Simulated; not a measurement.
# ZrB (Fm-3m): notebook

One crystal, ZrB, is run at these levels: r2SCAN; tasks: band structure, single point, equation of state.

Everything below comes from runs of the program. Logs are shortened: lines on timing, memory, paths and dates and some standing lists are left out, and cuts for length are marked.

### Step 1. Starting point

It takes space group Fm-3m (No. 225, cubic). Conventional cell: a = 4.650 Å, b = 4.650 Å, c = 4.650 Å, α = 90.00°, β = 90.00°, γ = 90.00°. Around Zr (site symmetry m-3m) lie 6 B at 2.33 Å. B (site symmetry m-3m) has 6 Zr at 2.33 Å as nearest neighbours.

### Step 2. Band structure, r2SCAN

Contents of input.yaml:

```yaml
crystal:
  lattice:
    - [0.0, 2.325, 2.325]
    - [2.325, 0.0, 2.325]
    - [2.325, 2.325, 0.0]
  atoms:
    - { symbol: Zr, position: [0.0, 0.0, 0.0] }
    - { symbol: B, position: [0.5, 0.5, 0.5] }
hamiltonian:
  xc: r2scan
  pseudopotentials: { kind: paw }
kpoints:
  mp_grid: { grid: [10, 10, 10] }
  band_path:
    path:
      - [[0.0, 0.0, 0.0], [0.5, 0.0, 0.5], [0.5, 0.25, 0.75], [0.375, 0.375, 0.75], [0.0, 0.0, 0.0], [0.5, 0.5, 0.5], [0.625, 0.25, 0.625], [0.5, 0.25, 0.75], [0.5, 0.5, 0.5], [0.375, 0.375, 0.75]]
      - [[0.625, 0.25, 0.625], [0.5, 0.0, 0.5]]
    npoints: 14
scf:
  occupations: { method: fermi_dirac, width: 0.05 }
  n_extra_bands: 6
output:
  forces: true
  stress: true
  eigenvalues: true
  fatbands: false
```

Potentials or basis: built-in PAW.

Run with:

```
dft run input.yaml --threads 2 --pin off --max-ram 5632MiB --backend cpu --events-out ev --progress --plain --runs-dir out
```

The log of the run:

```text
Warning: RAYON_NUM_THREADS=2 ignored (pool sized by the plan → 2); use --threads N
scf.n_extra_bands = 6 over 8 filled bands (N_el = 15.0): the run solves 14 bands
Engine: dft, x86_64-unknown-linux-gnu
Pseudopotentials: kind: paw
Pseudopotential: Zr, paw, valence charge 12, recommended cutoff 500 eV (meta_gga), Zr.paw
Pseudopotential: B, paw, valence charge 3, recommended cutoff 500 eV (meta_gga), B.paw
Functional definition: r2SCAN
  parameter k0 = 0.174
  parameter k1 = 0.065
  parameter a1 = 4.9479
  exchange = r2scan_x(k0 = k0, k1 = k1, a1 = a1)
  correlation = r2scan_c
Crystal: 2 atoms, lattice volume = 25.136 Å³
Basis set: ecut = 500 eV, 609 PW (Γ), exchange–correlation on 96×96×96 points (64 copies of the dense FFT grid, shifted against one another)
Bands: 14, of which v1, the nominal top of the filled ones, is band 8 counted from 1 (7 counted from 0)
Symmetry: 48 space group operations
Space group: Fm-3m (ITA 225), of the structure as read, at distance tolerance 2.9e-5 Å
k-points: 47 of 1000
Non-local potential: Zr, projectors of the file, l = 0: 3, l = 1: 2, l = 2: 2, l = 3: 2
Non-local potential: B, projectors of the file, l = 0: 2, l = 1: 2, l = 2: 1
PAW form: soft (Blöchl's): semilocal exchange-correlation on the pseudo side does not see the compensation charge
PAW frozen core: Zr, regenerated for the run's functional (the file was generated under x = pbe(κ = 0.804, μ = 0.2195149727645171), c = pbe(β = 0.06672455060314922))
PAW frozen core: B, regenerated for the run's functional (the file was generated under x = pbe(κ = 0.804, μ = 0.2195149727645171), c = pbe(β = 0.06672455060314922))
PAW one-centre angular grid: Zr, 590 points (default); XC on 160 Gauss nodes
PAW one-centre angular grid: B, 302 points (default); XC on 160 Gauss nodes
Initial density: superposition of atomic densities (neutral atoms: chi_scale 0, normalization atom), corrected by the library's trained network
Initial wavefunctions: pseudopotential atomic-orbital guess
Functional: x = r2scan, c = r2scan; τ floored in thin density (d = 2e-4 eV/Å³)
SCF iter   1: F=—  HF=-4351.961298 eV  |F-HF|=—  |Δ(HF+E_count)|=         —  Δρ=6.36e-3  dr2=8.04e-3  dr2_τ=1.12e-1  ethr=1.77e-3  ⟨swp⟩=5.6  Hψ=3597  notcnv=0  defer=18
preconditioner: auto → none  [metal: Δε(μ)=0.119 eV  Ē_g=21.306 eV  σ=0.050 eV  W_gap=0.43  n_scr=8 (ndim 8)  ℏωp=26.7 eV  f_vac=0.000  D(μ)=1.15/eV (n_scr^D=14)  sad-step TF]
SCF iter   2: F=—  HF=-4352.016733 eV  |F-HF|=—  |Δ(HF+E_count)|=   5.54e-2  Δρ=4.56e-3  dr2=4.14e-3  dr2_τ=1.55e-4  ethr=5.36e-5  ⟨swp⟩=2.0  Hψ=1600  notcnv=0  defer=69
SCF iter   3: F=—  HF=-4352.018036 eV  |F-HF|=—  |Δ(HF+E_count)|=   1.30e-3  Δρ=2.66e-3  dr2=2.76e-3  dr2_τ=2.23e-4  ethr=2.76e-5  ⟨swp⟩=2.0  Hψ=1161  notcnv=0  defer=69
SCF iter   4: F=—  HF=-4352.017348 eV  |F-HF|=—  |Δ(HF+E_count)|=   6.88e-4  Δρ=5.75e-4  dr2=1.06e-4  dr2_τ=5.32e-6  ethr=1.84e-5  ⟨swp⟩=2.1  Hψ=711  notcnv=0  defer=69
SCF iter   5: F=—  HF=-4352.017370 eV  |F-HF|=—  |Δ(HF+E_count)|=   2.28e-5  Δρ=1.31e-4  dr2=4.42e-6  dr2_τ=2.48e-7  ethr=7.04e-7  ⟨swp⟩=2.0  Hψ=734  notcnv=0  defer=69
SCF iter   6: F=—  HF=-4352.017373 eV  |F-HF|=—  |Δ(HF+E_count)|=   2.08e-6  Δρ=2.10e-5  dr2=1.04e-7  dr2_τ=3.70e-9  ethr=2.95e-8  ⟨swp⟩=2.1  Hψ=759  notcnv=0  defer=69
SCF iter   7: F=-4352.017373 eV  HF=-4352.017373 eV  |F-HF|=3.23e-9  |Δ(HF+E_count)|=   2.14e-8  Δρ=6.21e-6  dr2=1.03e-8  dr2_τ=6.59e-10  ethr=6.67e-10  ⟨swp⟩=8.2  Hψ=3042  notcnv=0
SCF 1 converged in 7 iterations: F = -4352.017373 eV  dr2 = 1.03e-8
NSCF: frozen V_eff on 142 k-points
SCF converged after 7 iterations
Free energy (F): -4352.017373 eV
Harris-Foulkes:  -4352.017373 eV  (|F-HF|=3.23e-9)
Internal energy: -4352.008007 eV  (E = F + TS)
E sigma→0 (E₀):  -4352.012690 eV
Entropy (-TS):   -0.009366 eV (-4.683 meV/atom)
Fermi energy:    14.555263 eV
--- Per-component energies (eV) ---
  E_band       = -52.271622
  E_kinetic    = 388.124593
  E_local      = -559.589863  (includes V_loc(G=0)·N_el)
  E_nonlocal   = 91.978156
  E_hartree    = 176.539981
  E_xc         = -189.892401
  E_vxc        = -256.365206  (∫ρ·V_xc dr)
  E_paw        = -3051.358774  (= ΣΔE_a)
  E_vpaw       = -84.030391  (= ΣTr[D̂ρ^β])
  E_aug_tail   = 0.000009  (compensation charges beyond the density's cutoff)
  E_vtau       = 14.529622  (kinetic-family band-sum trace: ∫τ·v_τ [+ j·A + Jᵃ·Aᵃ] dr)
  E_ewald      = -1207.626524
  E_core_change = -0.183184  (= ΣΔE_core)
  E_smearing   = -0.009366  (= −TS)
  E_closure    = 0.000000  (closes the sum)
  Σ components = -4352.017373   (vs F -4352.017373, Δ=0.00e0)
--- Forces (eV/Å), atoms counted from 1 ---
  atom   1  Zr    -0.00000000     0.00000000     0.00000000
  atom   2  B      0.00000000    -0.00000000     0.00000000
  max |Σ_I F_I| component: 2.47e-30 eV/Å
--- Stress (GPa, compression-positive) ---
       36.452940       0.000000      -0.000000
        0.000000      36.452940      -0.000000
       -0.000000       0.000000      36.452940
  P = ⅓ Tr σ = 36.4529 GPa (364.529 kbar)
--- Band table (eV; the first three rows and the last of 47) ---
  k-point 0: bands = ["-33.8453", "-10.8787", "-10.8787", "-10.8787", "5.6375", "16.7313", "16.7313", "16.7313", "18.4219", "18.4219", "18.5524", "18.5524", "18.5524", "26.1647"]
  k-point 1: bands = ["-33.8330", "-10.9833", "-10.8879", "-10.8879", "5.9237", "15.8667", "16.3187", "16.3187", "17.3501", "17.3501", "18.9766", "20.6008", "20.6008", "26.8608"]
  k-point 2: bands = ["-33.8006", "-11.2483", "-10.9117", "-10.9117", "6.7123", "14.3866", "14.9801", "14.9801", "17.9384", "17.9384", "19.4825", "22.9786", "22.9786", "28.3163"]
  k-point 46: bands = ["-33.6705", "-11.5937", "-11.4224", "-11.2391", "8.4185", "13.4232", "13.6522", "13.8070", "19.2666", "20.8491", "21.9394", "23.1311", "25.1839", "30.4456"]
```

It took 1.9 s on 2 threads of Intel Xeon Platinum 8488C (Sapphire Rapids), shared host; peak memory 0.42 GiB.

What came out:

```
Free energy            : -4352.0174 eV
Pressure               : 36.5 GPa
Band gap on the k mesh : none (metal or under the smearing width)
```

Levels at the corners of the path, in eV from the Fermi level:
```
point  band 5  band 6  band 7  band 8  band 9  band 10  band 11  band 12
    Γ   -8.92    2.18    2.18    2.18    3.87     3.87     4.00     4.00
    X   -7.04   -1.08   -0.42    2.65    2.65     5.68     7.37     7.37
    W   -6.01   -1.04   -1.04   -1.04    5.54     5.54     7.39     8.80
    K   -6.17   -1.82   -0.82    0.25    3.45     6.47     7.74     9.66
    Γ   -8.92    2.18    2.18    2.18    3.87     3.87     4.00     4.00
    L   -4.39   -4.05   -1.50   -1.50    6.17     6.17     7.87     8.58
    U   -6.17   -1.82   -0.82    0.25    3.45     6.47     7.74     9.66
    W   -6.01   -1.04   -1.04   -1.04    5.54     5.54     7.39     8.80
    L   -4.39   -4.05   -1.50   -1.50    6.17     6.17     7.87     8.58
    K   -6.17   -1.82   -0.82    0.25    3.45     6.47     7.74     9.66
    U   -6.17   -1.82   -0.82    0.25    3.45     6.47     7.74     9.66
    X   -7.04   -1.08   -0.42    2.65    2.65     5.68     7.37     7.37
```

Caveat: the pressure on the cell as given is tens of GPa; the PAW data sets come from PBE, with cores solved anew for the run's functional, which leaves a small shift of forces and pressure.

### Step 3. Single point, r2SCAN, 11.81 Å³/atom (volume scaled by 0.94)

Contents of input.yaml:

```yaml
crystal:
  lattice:
    - [0.0, 2.2775377028, 2.2775377028]
    - [2.2775377028, 0.0, 2.2775377028]
    - [2.2775377028, 2.2775377028, 0.0]
  atoms:
    - { symbol: Zr, position: [0.0, 0.0, 0.0] }
    - { symbol: B, position: [0.5, 0.5, 0.5] }
hamiltonian:
  xc: r2scan
  pseudopotentials: { kind: paw }
kpoints:
  mp_grid: { grid: [10, 10, 10] }
scf:
  occupations: { method: fermi_dirac, width: 0.05 }
output:
  forces: true
  stress: true
  eigenvalues: true
```

Potentials or basis: built-in PAW.

Run with:

```
dft run input.yaml --threads 2 --pin off --max-ram 5632MiB --backend cpu --events-out ev --progress --plain --runs-dir out
```

The log of the run:

```text
Warning: RAYON_NUM_THREADS=2 ignored (pool sized by the plan → 2); use --threads N
[... 10 set-up lines as earlier in the session ...]
Crystal: 2 atoms, lattice volume = 23.628 Å³
Basis set: ecut = 500 eV, 609 PW (Γ), exchange–correlation on 96×96×96 points (64 copies of the dense FFT grid, shifted against one another)
Bands: 12, of which v1, the nominal top of the filled ones, is band 8 counted from 1 (7 counted from 0)
[... 2 set-up lines as earlier in the session ...]
k-points: 47 of 1000
[... 10 set-up lines as earlier in the session ...]
SCF iter   1: F=—  HF=-4351.517112 eV  |F-HF|=—  |Δ(HF+E_count)|=         —  Δρ=6.78e-3  dr2=7.72e-3  dr2_τ=1.31e-1  ethr=1.77e-3  ⟨swp⟩=5.8  Hψ=3065  notcnv=0
preconditioner: auto → none  [metal: Δε(μ)=0.086 eV  Ē_g=19.479 eV  σ=0.050 eV  W_gap=0.40  n_scr=8 (ndim 8)  ℏωp=27.5 eV  f_vac=0.000  D(μ)=0.97/eV (n_scr^D=8)  sad-step TF]
SCF iter   2: F=—  HF=-4351.583213 eV  |F-HF|=—  |Δ(HF+E_count)|=   6.61e-2  Δρ=4.54e-3  dr2=3.32e-3  dr2_τ=1.51e-4  ethr=5.15e-5  ⟨swp⟩=2.0  Hψ=1493  notcnv=0  defer=11
SCF iter   3: F=—  HF=-4351.585148 eV  |F-HF|=—  |Δ(HF+E_count)|=   1.93e-3  Δρ=2.53e-3  dr2=2.24e-3  dr2_τ=2.27e-4  ethr=2.21e-5  ⟨swp⟩=2.0  Hψ=1106  notcnv=0  defer=11
SCF iter   4: F=—  HF=-4351.584556 eV  |F-HF|=—  |Δ(HF+E_count)|=   5.92e-4  Δρ=6.13e-4  dr2=1.04e-4  dr2_τ=5.53e-6  ethr=1.49e-5  ⟨swp⟩=2.0  Hψ=700  notcnv=0  defer=11
SCF iter   5: F=—  HF=-4351.584583 eV  |F-HF|=—  |Δ(HF+E_count)|=   2.62e-5  Δρ=2.21e-4  dr2=1.09e-5  dr2_τ=3.41e-7  ethr=6.92e-7  ⟨swp⟩=2.3  Hψ=698  notcnv=0  defer=11
SCF iter   6: F=—  HF=-4351.584586 eV  |F-HF|=—  |Δ(HF+E_count)|=   3.80e-6  Δρ=2.55e-5  dr2=1.32e-7  dr2_τ=6.84e-9  ethr=7.25e-8  ⟨swp⟩=2.0  Hψ=714  notcnv=0  defer=11
SCF iter   7: F=-4351.584586 eV  HF=-4351.584586 eV  |F-HF|=5.37e-9  |Δ(HF+E_count)|=   5.59e-8  Δρ=7.64e-6  dr2=1.11e-8  dr2_τ=2.75e-10  ethr=6.67e-10  ⟨swp⟩=5.7  Hψ=2577  notcnv=0
SCF 1 converged in 7 iterations: F = -4351.584586 eV  dr2 = 1.11e-8
SCF converged after 7 iterations
Free energy (F): -4351.584586 eV
Harris-Foulkes:  -4351.584586 eV  (|F-HF|=5.37e-9)
Internal energy: -4351.576053 eV  (E = F + TS)
E sigma→0 (E₀):  -4351.580320 eV
Entropy (-TS):   -0.008534 eV (-4.267 meV/atom)
Fermi energy:    15.566268 eV
--- Per-component energies (eV) ---
  E_band       = -35.118421
  E_kinetic    = 392.541854
  E_local      = -529.472186  (includes V_loc(G=0)·N_el)
  E_nonlocal   = 92.536163
  E_hartree    = 168.702279
  E_xc         = -191.219099
  E_vxc        = -258.403360  (∫ρ·V_xc dr)
  E_paw        = -3051.689269  (= ΣΔE_a)
  E_vpaw       = -84.396769  (= ΣTr[D̂ρ^β])
  E_aug_tail   = 0.000007  (compensation charges beyond the density's cutoff)
  E_vtau       = 14.671703  (kinetic-family band-sum trace: ∫τ·v_τ [+ j·A + Jᵃ·Aᵃ] dr)
  E_ewald      = -1232.792618
  E_core_change = -0.183184  (= ΣΔE_core)
  E_smearing   = -0.008534  (= −TS)
  E_closure    = -0.000000  (closes the sum)
  Σ components = -4351.584586   (vs F -4351.584586, Δ=0.00e0)
--- Forces (eV/Å), atoms counted from 1 ---
  atom   1  Zr    -0.00000000     0.00000000     0.00000000
  atom   2  B      0.00000000    -0.00000000     0.00000000
  max |Σ_I F_I| component: 5.26e-31 eV/Å
--- Stress (GPa, compression-positive) ---
       56.348433       0.000000       0.000000
        0.000000      56.348433       0.000000
        0.000000       0.000000      56.348433
  P = ⅓ Tr σ = 56.3484 GPa (563.484 kbar)
--- Band table (eV; the first three rows and the last of 47) ---
  k-point 0: bands = ["-32.5651", "-9.5390", "-9.5390", "-9.5390", "6.5803", "17.7984", "17.7984", "17.7984", "19.6660", "19.6660", "19.7259", "19.7259"]
  k-point 1: bands = ["-32.5490", "-9.6695", "-9.5500", "-9.5500", "6.8920", "16.9023", "17.3836", "17.3836", "18.4741", "18.4741", "20.1803", "21.9389"]
  k-point 2: bands = ["-32.5066", "-9.9985", "-9.5786", "-9.5786", "7.7394", "15.3959", "15.9762", "15.9762", "19.1009", "19.1009", "20.7227", "24.4723"]
  k-point 46: bands = ["-32.3355", "-10.4218", "-10.2103", "-9.9837", "9.3599", "14.4434", "14.8034", "14.8079", "20.5539", "22.2458", "23.4753", "24.7985"]
```

It took 0.96 s on 2 threads of Intel Xeon Platinum 8488C (Sapphire Rapids), shared host; peak memory 0.39 GiB.

Results:

```yaml
Free_energy: -4351.5846 eV
Pressure: 56.3 GPa
Band_gap_on_the_k_mesh: none (metal or under the smearing width)
```

Caveat: the PAW data sets come from PBE, with cores solved anew for the run's functional, which leaves a small shift of forces and pressure.

### Step 4. Single point, r2SCAN, 12.07 Å³/atom (volume scaled by 0.96)

Edit input.yaml of step 3 so:

```diff
@@ -2,5 +2,5 @@
   lattice:
-    - [0.0, 2.2775377028, 2.2775377028]
-    - [2.2775377028, 0.0, 2.2775377028]
-    - [2.2775377028, 2.2775377028, 0.0]
+    - [0.0, 2.2935772291, 2.2935772291]
+    - [2.2935772291, 0.0, 2.2935772291]
+    - [2.2935772291, 2.2935772291, 0.0]
   atoms:
@@ -19 +19,5 @@
   eigenvalues: true
+  write_density: true
+  write_potential: true
+  elf: true
+  volumetric_format: npy
```

Run with:

```
dft run input.yaml --threads 2 --pin off --max-ram 5632MiB --backend cpu --events-out ev --progress --plain --runs-dir out
```

It took 1.1 s on 2 threads of Intel Xeon Platinum 8488C (Sapphire Rapids), shared host; peak memory 0.43 GiB.

The run converged. Its results:

```yaml
Free_energy: -4351.7499 eV
Pressure: 49.1 GPa
Band_gap_on_the_k_mesh: none (metal or under the smearing width)
```

Caveat: the PAW data sets come from PBE, with cores solved anew for the run's functional, which leaves a small shift of forces and pressure.

### Step 5. Single point, r2SCAN, 12.32 Å³/atom (volume scaled by 0.98)

Edit input.yaml of step 4 so:

```diff
@@ -2,5 +2,5 @@
   lattice:
-    - [0.0, 2.2935772291, 2.2935772291]
-    - [2.2935772291, 0.0, 2.2935772291]
-    - [2.2935772291, 2.2935772291, 0.0]
+    - [0.0, 2.309395503, 2.309395503]
+    - [2.309395503, 0.0, 2.309395503]
+    - [2.309395503, 2.309395503, 0.0]
   atoms:
```

Run with:

```
dft run input.yaml --threads 2 --pin off --max-ram 5632MiB --backend cpu --events-out ev --progress --plain --runs-dir out
```

Run time: 1.2 s. Hardware: 2 threads of Intel Xeon Platinum 8488C (Sapphire Rapids), shared host; peak memory 0.42 GiB.

Results (log left out):

- Free energy: -4351.8936 eV
- Pressure: 42.5 GPa
- Band gap on the k mesh: none (metal or under the smearing width)

Caveat: the PAW data sets come from PBE, with cores solved anew for the run's functional, which leaves a small shift of forces and pressure.

### Step 6. Single point, r2SCAN, 12.57 Å³/atom

Contents of input.yaml:

```yaml
crystal:
  lattice:
    - [0.0, 2.325, 2.325]
    - [2.325, 0.0, 2.325]
    - [2.325, 2.325, 0.0]
  atoms:
    - { symbol: Zr, position: [0.0, 0.0, 0.0] }
    - { symbol: B, position: [0.5, 0.5, 0.5] }
hamiltonian:
  xc: r2scan
  pseudopotentials: { kind: paw }
kpoints:
  mp_grid: { grid: [10, 10, 10] }
scf:
  occupations: { method: fermi_dirac, width: 0.05 }
output:
  forces: true
  stress: true
  eigenvalues: true
```

Potentials or basis: built-in PAW.

Run with:

```
dft run input.yaml --threads 2 --pin off --max-ram 5632MiB --backend cpu --events-out ev --progress --plain --runs-dir out
```

Run time: 0.99 s. Hardware: 2 threads of Intel Xeon Platinum 8488C (Sapphire Rapids), shared host; peak memory 0.41 GiB.

It converged, with:

```
Free energy            : -4352.0174 eV
Pressure               : 36.5 GPa
Band gap on the k mesh : none (metal or under the smearing width)
```

Caveat: the PAW data sets come from PBE, with cores solved anew for the run's functional, which leaves a small shift of forces and pressure.

### Step 7. Single point, r2SCAN, 12.82 Å³/atom (volume scaled by 1.02)

Edit input.yaml of step 6 so:

```diff
@@ -2,5 +2,5 @@
   lattice:
-    - [0.0, 2.325, 2.325]
-    - [2.325, 0.0, 2.325]
-    - [2.325, 2.325, 0.0]
+    - [0.0, 2.3403977997, 2.3403977997]
+    - [2.3403977997, 0.0, 2.3403977997]
+    - [2.3403977997, 2.3403977997, 0.0]
   atoms:
@@ -19 +19,5 @@
   eigenvalues: true
+  write_density: true
+  write_potential: true
+  elf: true
+  volumetric_format: npy
```

Run with:

```
dft run input.yaml --threads 2 --pin off --max-ram 5632MiB --backend cpu --events-out ev --progress --plain --runs-dir out
```

It took 1.2 s on 2 threads of Intel Xeon Platinum 8488C (Sapphire Rapids), shared host; peak memory 0.43 GiB.

Results (log left out):

- Free energy: -4352.1229 eV
- Pressure: 30.9 GPa
- Band gap on the k mesh: none (metal or under the smearing width)

Caveat: the PAW data sets come from PBE, with cores solved anew for the run's functional, which leaves a small shift of forces and pressure.

### Step 8. Single point, r2SCAN, 13.07 Å³/atom (volume scaled by 1.04)

Contents of input.yaml:

```yaml
crystal:
  lattice:
    - [0.0, 2.3555956139, 2.3555956139]
    - [2.3555956139, 0.0, 2.3555956139]
    - [2.3555956139, 2.3555956139, 0.0]
  atoms:
    - { symbol: Zr, position: [0.0, 0.0, 0.0] }
    - { symbol: B, position: [0.5, 0.5, 0.5] }
hamiltonian:
  xc: r2scan
  pseudopotentials: { kind: paw }
kpoints:
  mp_grid: { grid: [10, 10, 10] }
scf:
  occupations: { method: fermi_dirac, width: 0.05 }
output:
  forces: true
  stress: true
  eigenvalues: true
```

Run with:

```
dft run input.yaml --threads 2 --pin off --max-ram 5632MiB --backend cpu --events-out ev --progress --plain --runs-dir out
```

Run time: 1 s. Hardware: 2 threads of Intel Xeon Platinum 8488C (Sapphire Rapids), shared host; peak memory 0.43 GiB.

The run converged. Its results:

```yaml
Free_energy: -4352.2116 eV
Pressure: 25.8 GPa
Band_gap_on_the_k_mesh: none (metal or under the smearing width)
```

Caveat: the PAW data sets come from PBE, with cores solved anew for the run's functional, which leaves a small shift of forces and pressure.

### Step 9. Single point, r2SCAN, 13.32 Å³/atom (volume scaled by 1.06)

Edit input.yaml of step 8 so:

```diff
@@ -2,5 +2,5 @@
   lattice:
-    - [0.0, 2.3555956139, 2.3555956139]
-    - [2.3555956139, 0.0, 2.3555956139]
-    - [2.3555956139, 2.3555956139, 0.0]
+    - [0.0, 2.3705998121, 2.3705998121]
+    - [2.3705998121, 0.0, 2.3705998121]
+    - [2.3705998121, 2.3705998121, 0.0]
   atoms:
@@ -19 +19,5 @@
   eigenvalues: true
+  write_density: true
+  write_potential: true
+  elf: true
+  volumetric_format: npy
```

Potentials or basis: built-in PAW.

Run with:

```
dft run input.yaml --threads 2 --pin off --max-ram 5632MiB --backend cpu --events-out ev --progress --plain --runs-dir out
```

Run time: 1.2 s. Hardware: 2 threads of Intel Xeon Platinum 8488C (Sapphire Rapids), shared host; peak memory 0.43 GiB.

It converged, with:

```
Free energy            : -4352.2850 eV
Pressure               : 21.1 GPa
Band gap on the k mesh : none (metal or under the smearing width)
```

Caveat: the PAW data sets come from PBE, with cores solved anew for the run's functional, which leaves a small shift of forces and pressure.

### Step 10. Equation of state, r2SCAN

This step only gathers the single runs of the series.

What came out:

- Equilibrium volume: outside the volumes run

Energy against volume, from the lowest point:
| volume (Å³/atom) | energy (meV/atom) |
| --- | --- |
| 11.814 | 350.21 |
| 12.065 | 267.54 |
| 12.317 | 195.69 |
| 12.568 | 133.81 |
| 12.819 | 81.05 |
| 13.071 | 36.68 |
| 13.322 | 0.00 |

Caveat: the PAW data sets were made with another functional, which shifts forces and pressure a little.
